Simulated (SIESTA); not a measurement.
Crystal: ZrB.

```
Zr B
1.0
     0.00000    2.32500    2.32500
     2.32500    0.00000    2.32500
     2.32500    2.32500    0.00000
Zr B
1 1
Cartesian
  0.0000 0.0000 0.0000
  2.3250 2.3250 2.3250
```

Base run:

- Program: SIESTA 5.4.2
- Functional: RPBE
- Potentials or basis: PseudoDojo 0.4 standard (PBE files)
- Basis: DZP (energy shift 0.003 Ry; two zetas on semicore shells)
- Grid cutoff: 800 Ry
- Energy shift: 0.003 Ry
- k mesh: 10 × 10 × 10
- Occupations: fermi-dirac, width 0.05 eV
- Spin: no spin polarisation

Its results: band gap on the k mesh none (metal or under the smearing width); pressure 37.9 GPa.

The run is repeated on the same cell with these changes: functional from RPBE to PW91. What comes out?

Band gap on the k mesh none (metal or under the smearing width); pressure 36.0 GPa.

PW91 binds more tightly than RPBE, so the same cell stands under less pressure.

Caveats: the pressure on the cell as given is tens of GPa; the potentials were made for another functional, which shifts forces and pressure; the basis of atomic orbitals isn't converged, which shifts pressures, moduli and gaps.

Wall times with 2 atoms in the input: PW91 band structure, 73 s; RPBE band structure, 73 s. They ran on one thread of Arm Neoverse V2. This isn't a like-for-like benchmark. The hosts were shared with other jobs, which can slow a run.
